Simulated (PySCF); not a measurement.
# KLi (Lithium Potassium): wB97X-V/STO-3G

Aim: the vertical ionisation energy of KLi (Lithium Potassium) at wB97X-V/STO-3G, from 2 runs. 

The results are computed with PySCF 2.14.0.

7 further runs of the same task are left out: 1 that didn't finish, 6 set aside as unsound or not needed.

**1. The structure to begin with**

KLi has 2 atoms, charge 0, and is taken as a singlet. SMILES: `[Li][K]`. Geometry: the measured bond length.

Bond lengths: Li1–K2 3.270 Å.

**2. The energy at wB97X-V/STO-3G**

Contents of calc.py:

```python
# Lithium Potassium
from pyscf import gto, dft

molecule = gto.M(
    atom='''
Li   0.000000   0.000000   0.000000
K    0.000000   0.000000   3.270000
''',
    basis='sto-3g',
    max_memory=1860,
    verbose=4,
)

myscf = dft.RKS(molecule, xc='wb97x-v')
myscf.grids.level = 5
myscf.conv_tol = 1e-10
myscf.nlcgrids.level = 1
myscf.kernel()
if not myscf.converged:
    myscf = myscf.newton().run(myscf.mo_coeff, myscf.mo_occ)

e_tot = myscf.e_tot
print('Final energy', e_tot)
```

Started as:

```bash
$ OMP_NUM_THREADS=1 python calc.py
```

The log of the run:

```text
PySCF version 2.14.0

[INPUT] num. atoms = 2
[INPUT] num. electrons = 22
[INPUT] charge = 0
[INPUT] spin (= nelec alpha-beta = 2S) = 0
[INPUT] symmetry False subgroup None
[INPUT] Mole.unit = angstrom
[INPUT] Symbol           X                Y                Z      unit          X                Y                Z       unit  Magmom
[INPUT]  1 Li     0.000000000000   0.000000000000   0.000000000000 AA    0.000000000000   0.000000000000   0.000000000000 Bohr   0.0
[INPUT]  2 K      0.000000000000   0.000000000000   3.270000000000 AA    0.000000000000   0.000000000000   6.179404427328 Bohr   0.0

nuclear repulsion = 9.22418991511926
number of shells = 10
number of NR pGTOs = 54
number of NR cGTOs = 18
basis = sto-3g
ecp = {}

******** <class 'pyscf.dft.rks.RKS'> ********
method = RKS
initial guess = minao
damping factor = 0
level_shift factor = 0
DIIS = <class 'pyscf.scf.diis.CDIIS'>
diis_start_cycle = 1
diis_space = 8
diis_damp = 0
SCF conv_tol = 1e-10
SCF conv_tol_grad = None
SCF max_cycles = 50
direct_scf = True
direct_scf_tol = 1e-13
XC library pyscf.dft.libxc version 7.0.0
    S. Lehtola, C. Steigemann, M. J.T. Oliveira, and M. A.L. Marques.,  SoftwareX 7, 1–5 (2018)
XC functionals = wb97x-v
    N. Mardirossian and M. Head-Gordon.,  Phys. Chem. Chem. Phys. 16, 9904-9924 (2014)
radial grids:
    Treutler-Ahlrichs [JCP 102, 346 (1995); DOI:10.1063/1.469408] (M4) radial grids

becke partition: Becke, JCP 88, 2547 (1988); DOI:10.1063/1.454033
pruning grids: <function nwchem_prune>
grids dens level: 5
symmetrized grids: False
atomic radii adjust function: <function treutler_atomic_radii_adjust>
** Following is NLC and NLC Grids **
NLC functional = wb97x-v
radial grids:
    Treutler-Ahlrichs [JCP 102, 346 (1995); DOI:10.1063/1.469408] (M4) radial grids

becke partition: Becke, JCP 88, 2547 (1988); DOI:10.1063/1.454033
pruning grids: <function nwchem_prune>
grids dens level: 1
symmetrized grids: False
atomic radii adjust function: <function treutler_atomic_radii_adjust>
small_rho_cutoff = 0
Set gradient conv threshold to 1e-05
Initial guess from minao.
tot grids = 84728
tot grids = 12320
init E= -600.653562666067
  HOMO = -0.152536281551101  LUMO = 0.00567400021070175  gap/eV = 4.30512
cycle= 1 E= -601.104470152608  delta_E= -0.451  |g|= 0.0375  |ddm|=  1.1
  HOMO = -0.113314055516105  LUMO = 0.0993100491822569  gap/eV = 5.78580
cycle= 2 E= -601.106217803538  delta_E= -0.00175  |g|= 0.012  |ddm|= 0.212
  HOMO = -0.115258459427747  LUMO = 0.101035723083653  gap/eV = 5.88566
cycle= 3 E= -601.106330434113  delta_E= -0.000113  |g|= 0.00244  |ddm|= 0.0375
  HOMO = -0.115937798047499  LUMO = 0.100695438927016  gap/eV = 5.89489
cycle= 4 E= -601.106342259425  delta_E= -1.18e-05  |g|= 0.000616  |ddm|= 0.017
  HOMO = -0.115908525797488  LUMO = 0.100721964775786  gap/eV = 5.89482
cycle= 5 E= -601.106342931106  delta_E= -6.72e-07  |g|= 0.000116  |ddm|= 0.00369
  HOMO = -0.115893362204247  LUMO = 0.100748430497055  gap/eV = 5.89512
cycle= 6 E= -601.106342956807  delta_E= -2.57e-08  |g|= 8.14e-06  |ddm|= 0.000846
  HOMO = -0.115890212886127  LUMO = 0.100749375505462  gap/eV = 5.89506
cycle= 7 E= -601.106342956873  delta_E= -6.56e-11  |g|= 6.25e-07  |ddm|= 4.17e-05
  HOMO = -0.115890026246196  LUMO = 0.100749624421797  gap/eV = 5.89507
Extra cycle  E= -601.106342956874  delta_E= -9.09e-13  |g|= 1.89e-07  |ddm|= 3.06e-06
converged SCF energy = -601.106342956874
Final energy -601.1063429568735
```

It took 7.8 s on 1 thread of Intel Xeon Platinum 8488C (Sapphire Rapids), shared host; peak memory 0.17 GiB.

**3. The doublet cation**

Contents of calc.py:

```python
from pyscf import gto, dft

mol = gto.Mole()
mol.atom = '''
Li       0.000000       0.000000       0.000000
K        0.000000       0.000000       3.270000
'''
mol.verbose = 3
mol.basis = 'sto-3g'
mol.spin = 1
mol.max_memory = 1860
mol.charge = 1
mol.build()

calc0 = dft.UKS(mol)
calc0.xc = 'wb97x-v'
calc0.conv_tol = 1e-10
calc0.nlcgrids.level = 1
calc0.grids.level = 5
calc0.kernel()
if not calc0.converged:
    calc0 = calc0.newton().run(calc0.mo_coeff, calc0.mo_occ)

energy = calc0.e_tot
print('Final energy', energy)
```

Started as:

```bash
$ OMP_NUM_THREADS=1 python calc.py
```

The log of the run:

```text
converged SCF energy = -600.984641764921  <S^2> = 0.75003296  2S+1 = 2.000033
Final energy -600.9846417649213
```

It took 9.6 s on 1 thread of Intel Xeon Platinum 8488C (Sapphire Rapids), shared host; peak memory 0.18 GiB.

**4. What came out**

At wB97X-V/STO-3G:

```
                                          quantity          value
                         singlet KLi: total energy  -601.10634 Eh
                        singlet KLi: dipole moment         5.48 D
                          singlet KLi: HOMO energy       -3.15 eV
                          singlet KLi: LUMO energy        2.74 eV
                        singlet KLi: HOMO–LUMO gap        5.90 eV
                      doublet cation: total energy  -600.98464 Eh
doublet cation: HOMO energy (highest over α and β)       -9.66 eV
 doublet cation: LUMO energy (lowest over α and β)       -2.55 eV
                              doublet cation: ⟨S²⟩          0.750
vertical ionisation energy (to the doublet cation)       3.312 eV
```

The vertical ionisation energy comes to 3.31 eV (76 kcal/mol). The negative HOMO energy of the first species, 3.15 eV, lies 0.16 eV below that difference. In a minimal basis such a difference can be off by several eV, whatever the method.
